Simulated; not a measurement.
**CH6SSi2: one molecule under many settings**

How do the results and run time of CH6SSi2 respond when the settings are drawn wide?

Method: the settings change from run to run; program: unnamed code, Gaussian basis.

## 1. The geometry

An earlier PBE0-D4 in a triple-zeta def2 set relaxation fixed the geometry.

SMILES `[SiH3]C1[SiH2]S1`, 10 atoms, charge 0, spin multiplicity 1.

Atoms are counted from 1 here; the program's logs count them from 0.

Bond lengths: Si1–C2 1.861 Å, Si1–H5 1.487 Å, Si1–H6 1.490 Å, Si1–H7 1.485 Å, C2–Si3 1.842 Å, C2–S4 1.879 Å, C2–H8 1.089 Å, Si3–S4 2.085 Å, Si3–H9 1.478 Å, Si3–H10 1.478 Å. Angles: C2–Si1–H5 111.1°, C2–Si1–H6 109.7°, C2–Si1–H7 108.7°, H5–Si1–H6 108.7°, H5–Si1–H7 109.2°, H6–Si1–H7 109.4°, Si1–C2–Si3 121.4°, Si1–C2–S4 113.3°, Si1–C2–H8 116.4°, Si3–C2–S4 68.1°, Si3–C2–H8 115.8°, S4–C2–H8 111.7°, C2–Si3–S4 56.8°, C2–Si3–H9 118.8°, C2–Si3–H10 119.1°, S4–Si3–H9 118.4°, S4–Si3–H10 118.9°, H9–Si3–H10 113.6° and more.

## 2. BHLYP/def2-TZVPD

This run has charge -1, multiplicity 2, D3(BJ) dispersion.

Contents of in.yaml:

```yaml
crystal:
  periodic: [false, false, false]
  atoms:
    - {symbol: Si, position_ang: [-0.793822, 0.848475, -0.999364]}
    - {symbol: C, position_ang: [-0.441504, -0.484043, 0.251009]}
    - {symbol: Si, position_ang: [1.192922, -0.603339, 1.092893]}
    - {symbol: S, position_ang: [0.598677, -1.890063, -0.435825]}
    - {symbol: H, position_ang: [-1.618327, 0.325218, -2.120121]}
    - {symbol: H, position_ang: [-1.528216, 1.968653, -0.347539]}
    - {symbol: H, position_ang: [0.496790, 1.351219, -1.536130]}
    - {symbol: H, position_ang: [-1.295022, -0.854119, 0.817283]}
    - {symbol: H, position_ang: [1.247578, -1.129865, 2.473072]}
    - {symbol: H, position_ang: [2.223827, 0.416764, 0.807722]}
basis:
  gaussian: {orbitals: def2-TZVPD}
total_charge: -1
magnetization: {spin_polarized: true, initial_magnetization: 1}
hamiltonian: {xc: {name: BHLYP}, dispersion: d3bj}
output: {forces: true}
```

The run is started by

```
dft run in.yaml --threads 2 --pin off --events-out ev --progress --plain --max-ram 4352MiB
```

Log, shortened:

```text
Functional definition: BHLYP
  name "BHLYP"
  cite "Becke, J. Chem. Phys. 98, 1372 (1993) doi:10.1063/1.464304"
  cite "Becke, Phys. Rev. A 38, 3098 (1988) doi:10.1103/PhysRevA.38.3098"
  cite "Lee, Yang & Parr, Phys. Rev. B 37, 785 (1988) doi:10.1103/PhysRevB.37.785"
[...]
1506 factors; their error is unknown
[...]
mean field -27724.90129016 eV, -1018.8713298003 hartree, gradient 1.7e-6 eV, S^2 0.752706; 6 other end points of the search recorded, 0 dependent functions left out
[...]
reference -27724.90149600 eV, -1018.8713373648 hartree; 29, 28 occupied and 194, 195 virtual orbitals, 1506 factors
Total energy: -27725.34122334 eV, -1018.8874970464 hartree
Atom 0 at    -0.793822     0.848475    -0.999364 Å, force     0.160168    -0.337947     0.559759 eV/Å
Atom 1 at    -0.441504    -0.484043     0.251009 Å, force    -0.501440     0.338083    -0.097667 eV/Å
Atom 2 at     1.192922    -0.603339     1.092893 Å, force     0.589241     0.479379     0.838736 eV/Å
Atom 3 at     0.598677    -1.890063    -0.435825 Å, force    -0.017298    -0.813282    -0.830386 eV/Å
Atom 4 at    -1.618327     0.325218    -2.120121 Å, force     0.048628     0.141450     0.053594 eV/Å
Atom 5 at    -1.528216     1.968653    -0.347539 Å, force     0.028678     0.000369    -0.283279 eV/Å
Atom 6 at     0.496790     1.351219    -1.536130 Å, force    -0.233502     0.006841     0.006585 eV/Å
Atom 7 at    -1.295022    -0.854119     0.817283 Å, force     0.159098     0.169129    -0.110158 eV/Å
Atom 8 at     1.247578    -1.129865     2.473072 Å, force    -0.050530     0.140258    -0.183569 eV/Å
Atom 9 at     2.223827     0.416764     0.807722 Å, force    -0.183042    -0.124278     0.046385 eV/Å
Dipole moment:    -0.808762     0.791885    -0.118362 e Å
```

Run time: 65 s. Hardware: 2 threads of Arm Neoverse V1, shared host; peak memory 1.2 GiB.

Largest force 1.162 eV/Å, ⟨S²⟩ 0.753.

## 3. r2SCAN/aug-cc-pVDZ

Options: atoms shaken by 0.08 Å.

Contents of in.yaml:

```yaml
crystal:
  periodic: [false, false, false]
  atoms:
    - {symbol: Si, position_ang: [-0.718258, 0.857257, -0.967057]}
    - {symbol: C, position_ang: [-0.424691, -0.479717, 0.382103]}
    - {symbol: Si, position_ang: [1.202455, -0.558116, 1.137924]}
    - {symbol: S, position_ang: [0.553605, -1.869504, -0.310228]}
    - {symbol: H, position_ang: [-1.606636, 0.333687, -2.158756]}
    - {symbol: H, position_ang: [-1.500402, 1.839022, -0.381728]}
    - {symbol: H, position_ang: [0.359599, 1.404420, -1.515784]}
    - {symbol: H, position_ang: [-1.485305, -0.867139, 0.789407]}
    - {symbol: H, position_ang: [1.297967, -1.167338, 2.538008]}
    - {symbol: H, position_ang: [2.288822, 0.463752, 0.940780]}
basis:
  gaussian: {orbitals: aug-cc-pVDZ}
hamiltonian: {xc: {name: r2SCAN}}
output: {forces: true}
```

Launched as before.

Log, shortened:

```text
Functional definition: r2SCAN
  name "r2SCAN"
  cite "Furness, Kaplan, Ning, Perdew & Sun, J. Phys. Chem. Lett. 11, 8208 (2020) doi:10.1021/acs.jpclett.0c02405"
  cite "Furness, Kaplan, Ning, Perdew & Sun, J. Phys. Chem. Lett. 11, 9248 (2020) doi:10.1021/acs.jpclett.0c03077"
  parent r2scan
[...]
1614 factors; their error is unknown
[...]
mean field -27721.35719487 eV, -1018.7410867007 hartree, gradient 2.8e-5 eV, S^2 0.000000; 0 other end points of the search recorded, 0 dependent functions left out
[...]
reference -27721.35723158 eV, -1018.7410880498 hartree; 28, 28 occupied and 130, 130 virtual orbitals, 1614 factors
Total energy: -27721.35723158 eV, -1018.7410880498 hartree
Atom 0 at    -0.718258     0.857257    -0.967057 Å, force    -3.337378    -3.685676     0.054804 eV/Å
Atom 1 at    -0.424691    -0.479717     0.382103 Å, force    -3.915727     0.539687    -0.744601 eV/Å
Atom 2 at     1.202455    -0.558116     1.137924 Å, force     1.532584    -0.027034     2.618273 eV/Å
Atom 3 at     0.553605    -1.869504    -0.310228 Å, force     0.598169    -1.582984    -1.311027 eV/Å
Atom 4 at    -1.606636     0.333687    -2.158756 Å, force     0.689926     0.097753     0.871175 eV/Å
Atom 5 at    -1.500402     1.839022    -0.381728 Å, force    -1.360136     1.932899     1.137665 eV/Å
Atom 6 at     0.359599     1.404420    -1.515784 Å, force     3.705397     1.513953    -1.507955 eV/Å
Atom 7 at    -1.485305    -0.867139     0.789407 Å, force     2.432501     0.982202    -0.320590 eV/Å
Atom 8 at     1.297967    -1.167338     2.538008 Å, force    -0.023078     0.320285    -0.565684 eV/Å
Atom 9 at     2.288822     0.463752     0.940780 Å, force    -0.322258    -0.091085    -0.232059 eV/Å
Dipole moment:     0.068097     0.216997     0.250273 e Å
```

It took 10 s on 2 threads of Arm Neoverse V1, shared host; peak memory 0.26 GiB.

Largest force 4.972 eV/Å, dipole 1.62 D.

## 4. B2GP-PLYP/aug-cc-pVTZ

This run has atoms shaken by 0.03 Å, the search for lower states set to light.

Contents of in.yaml:

```yaml
crystal:
  periodic: [false, false, false]
  atoms:
    - {symbol: Si, position_ang: [-0.797282, 0.871781, -1.037953]}
    - {symbol: C, position_ang: [-0.403821, -0.448371, 0.244328]}
    - {symbol: Si, position_ang: [1.213095, -0.604805, 1.098413]}
    - {symbol: S, position_ang: [0.626353, -1.911722, -0.454442]}
    - {symbol: H, position_ang: [-1.580862, 0.311475, -2.110178]}
    - {symbol: H, position_ang: [-1.449846, 1.938982, -0.282830]}
    - {symbol: H, position_ang: [0.482400, 1.329851, -1.536707]}
    - {symbol: H, position_ang: [-1.277993, -0.844543, 0.810945]}
    - {symbol: H, position_ang: [1.201598, -1.156869, 2.457266]}
    - {symbol: H, position_ang: [2.223345, 0.436321, 0.747992]}
basis:
  gaussian: {orbitals: aug-cc-pVTZ}
hamiltonian: {xc: {name: B2GP-PLYP}}
scf: {lower_state_search: light}
```

The command is unchanged.

Log, shortened:

```text
Functional definition: B2GP-PLYP
  name "B2GP-PLYP"
  cite "Karton, Tarnopolsky, Lamère, Schatz & Martin, J. Phys. Chem. A 112, 12868 (2008) doi:10.1021/jp801805p"
  cite "Becke, Phys. Rev. A 38, 3098 (1988) doi:10.1103/PhysRevA.38.3098"
  cite "Lee, Yang & Parr, Phys. Rev. B 37, 785 (1988) doi:10.1103/PhysRevB.37.785"
[...]
1855 factors; integrals over basis functions are off by at most 1.1e-3 eV
[...]
mean field -27705.11772505 eV, -1018.1442971921 hartree, gradient 8.2e-6 eV, S^2 0.000000; 0 other end points of the search recorded, 0 dependent functions left out
16 core orbitals not correlated: weight in the atoms' cores, before any rotation towards them, 1.000 or more for the frozen orbitals, at most 0.000 for the correlated occupied ones
reference -27705.11787746 eV, -1018.1443027932 hartree; 12, 12 occupied and 306, 306 virtual orbitals, 1855 factors
second order -19.14467315 eV of doubles, -0.00000000 eV of singles
Total energy: -27712.00995979 eV, -1018.3975821474 hartree
```

Run time: 31 s. Hardware: 2 threads of Arm Neoverse V1, shared host; peak memory 1.4 GiB.

## 5. RPBE/def2-TZVPD

Options: atoms shaken by 0.03 Å, D3(BJ) with three-body dispersion.

Contents of in.yaml:

```yaml
crystal:
  periodic: [false, false, false]
  atoms:
    - {symbol: Si, position_ang: [-0.792505, 0.839465, -0.970805]}
    - {symbol: C, position_ang: [-0.441370, -0.485083, 0.247289]}
    - {symbol: Si, position_ang: [1.178522, -0.604382, 1.068008]}
    - {symbol: S, position_ang: [0.603188, -1.922043, -0.461111]}
    - {symbol: H, position_ang: [-1.627207, 0.326559, -2.170031]}
    - {symbol: H, position_ang: [-1.569756, 1.984779, -0.361442]}
    - {symbol: H, position_ang: [0.501838, 1.379591, -1.527203]}
    - {symbol: H, position_ang: [-1.338720, -0.842963, 0.855643]}
    - {symbol: H, position_ang: [1.260196, -1.138183, 2.474862]}
    - {symbol: H, position_ang: [2.228835, 0.419181, 0.807930]}
basis:
  gaussian: {orbitals: def2-TZVPD}
hamiltonian: {xc: {name: RPBE}, dispersion: d3bjatm}
output: {forces: true}
```

Same command.

Log, shortened:

```text
Functional definition: RPBE
  name "RPBE"
  cite "Hammer, Hansen & Nørskov, Phys. Rev. B 59, 7413 (1999) doi:10.1103/PhysRevB.59.7413"
  cite "Perdew, Burke & Ernzerhof, Phys. Rev. Lett. 77, 3865 (1996) doi:10.1103/PhysRevLett.77.3865"
[...]
1323 factors; their error is unknown
[...]
mean field -27724.11145122 eV, -1018.8423037547 hartree, gradient 4.0e-5 eV, S^2 0.000000; 0 other end points of the search recorded, 0 dependent functions left out
[...]
reference -27724.11151299 eV, -1018.8423060245 hartree; 28, 28 occupied and 195, 195 virtual orbitals, 1323 factors
Total energy: -27725.86654236 eV, -1018.9068021644 hartree
Atom 0 at    -0.792505     0.839465    -0.970805 Å, force    -0.327350     0.360371    -1.226299 eV/Å
Atom 1 at    -0.441370    -0.485083     0.247289 Å, force    -1.430777    -0.752298     0.842263 eV/Å
Atom 2 at     1.178522    -0.604382     1.068008 Å, force     0.640212    -0.094424     0.616405 eV/Å
Atom 3 at     0.603188    -1.922043    -0.461111 Å, force    -0.195875     0.251559     0.017119 eV/Å
Atom 4 at    -1.627207     0.326559    -2.170031 Å, force     0.397830     0.177843     0.618047 eV/Å
Atom 5 at    -1.569756     1.984779    -0.361442 Å, force     0.128440    -0.202866     0.054324 eV/Å
Atom 6 at     0.501838     1.379591    -1.527203 Å, force    -0.151379    -0.114197     0.148083 eV/Å
Atom 7 at    -1.338720    -0.842963     0.855643 Å, force     1.048640     0.296746    -0.716167 eV/Å
Atom 8 at     1.260196    -1.138183     2.474862 Å, force    -0.066841     0.077107    -0.274849 eV/Å
Atom 9 at     2.228835     0.419181     0.807930 Å, force    -0.042900     0.000158    -0.078926 eV/Å
Dipole moment:     0.024971     0.119417     0.337739 e Å
```

It took 6 s on 2 threads of Arm Neoverse V1, shared host; peak memory 0.31 GiB.

Largest force 1.823 eV/Å, dipole 1.72 D.

## 6. SPW92/aug-pcseg-2

Options: charge -1, multiplicity 2, restricted open-shell orbitals, atoms shaken by 0.15 Å, a grid of angular degree 11.

Contents of in.yaml:

```yaml
crystal:
  periodic: [false, false, false]
  atoms:
    - {symbol: Si, position_ang: [-0.767984, 0.825447, -0.814918]}
    - {symbol: C, position_ang: [-0.301907, -0.523081, 0.189553]}
    - {symbol: Si, position_ang: [1.133347, -0.540115, 1.099774]}
    - {symbol: S, position_ang: [0.559906, -1.870680, -0.323053]}
    - {symbol: H, position_ang: [-1.822218, 0.168397, -1.975027]}
    - {symbol: H, position_ang: [-1.451945, 2.138495, -0.533445]}
    - {symbol: H, position_ang: [0.558902, 1.465559, -1.606343]}
    - {symbol: H, position_ang: [-1.325797, -1.197111, 0.873851]}
    - {symbol: H, position_ang: [1.332991, -1.228701, 2.515053]}
    - {symbol: H, position_ang: [2.165418, 0.233353, 0.739748]}
basis:
  gaussian: {orbitals: aug-pcseg-2, final_grid: {core_spheres: 5, valence_spheres: 4, degree: 11}}
total_charge: -1
magnetization: {spin_polarized: false, initial_magnetization: 1}
hamiltonian: {xc: {name: SPW92}}
```

Launched as before.

Log, shortened:

```text
Functional definition: SPW92
  name "SPW92"
  cite "Dirac, Proc. Camb. Phil. Soc. 26, 376 (1930) doi:10.1017/S0305004100016108"
  cite "Slater, Phys. Rev. 81, 385 (1951) doi:10.1103/PhysRev.81.385"
  cite "Perdew & Wang, Phys. Rev. B 45, 13244 (1992) doi:10.1103/PhysRevB.45.13244"
[...]
1564 factors; their error is unknown
[...]
mean field -27613.24745101 eV, -1014.7681268931 hartree, gradient 1.5e-6 eV, S^2 0.750000; 22 other end points of the search recorded, 0 dependent functions left out
reference -27613.24752348 eV, -1014.7681295566 hartree; 29, 28 occupied and 305, 306 virtual orbitals, 1564 factors
Total energy: -27613.24752348 eV, -1014.7681295566 hartree
```

It took 79 s on 2 threads of Arm Neoverse V1, shared host; peak memory 1.6 GiB.

(Continued in part 2 of 2.)
